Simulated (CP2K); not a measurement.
## SrMg under changes of volume

One of the cells (29.659 Å³/atom); the others are scaled copies at fixed shape and fractional positions:

```
Sr Mg
1.0
     3.90000    0.00000    0.00000
     0.00000    3.90000    0.00000
     0.00000    0.00000    3.90000
Sr Mg
1 1
Direct
  0.50000 0.50000 0.50000
  0.00000 0.00000 0.00000
```

```yaml
Program: CP2K 2026.2
Functional: LDA
Potentials_or_basis: GTH_POTENTIALS Sr GTH-PADE-q10, Mg GTH-PADE-q10; TZVP-MOLOPT-PBE-GTH basis
Density_cutoff: 19048 eV
k_mesh: 7 × 7 × 7
Occupations: fermi-dirac, width 0.05 eV
Spin: no spin polarisation
```

```csv
volume (Å³/atom),energy over the lowest point (meV/atom),pressure (GPa)
27.880,95.31,6.6
28.473,72.51,5.7
29.066,52.67,4.9
29.659,35.70,4.2
30.253,21.36,3.5
30.846,?,?
31.439,0.00,2.2
```

Task: What does the run at 30.846 Å³/atom give?

Result: Energy over the lowest point 9.53 meV/atom; pressure 2.8 GPa.

Worked out: A Birch-Murnaghan fit of order 3 (a polynomial in V^(-2/3)) to the other rows has no minimum within the range. It gives 9.51 meV/atom at 30.846 Å³/atom, against the run's 9.53, and -dE/dV = 2.9 GPa, against 2.8.

Energies are extrapolated to zero smearing.

Caveats: the basis of atomic orbitals isn't converged, which shifts pressures, moduli and gaps.

Cost: 7 timed runs behind this (LDA single point; inputs of 2 atoms) needed 14 to 21 s of wall time each (median 18 s), on one thread of Intel Xeon 6975P-C (Granite Rapids). Launch command: `OMP_NUM_THREADS=1 cp2k.psmp -i srmg_eos.inp -o srmg_eos.out`. The hosts were shared with other jobs.
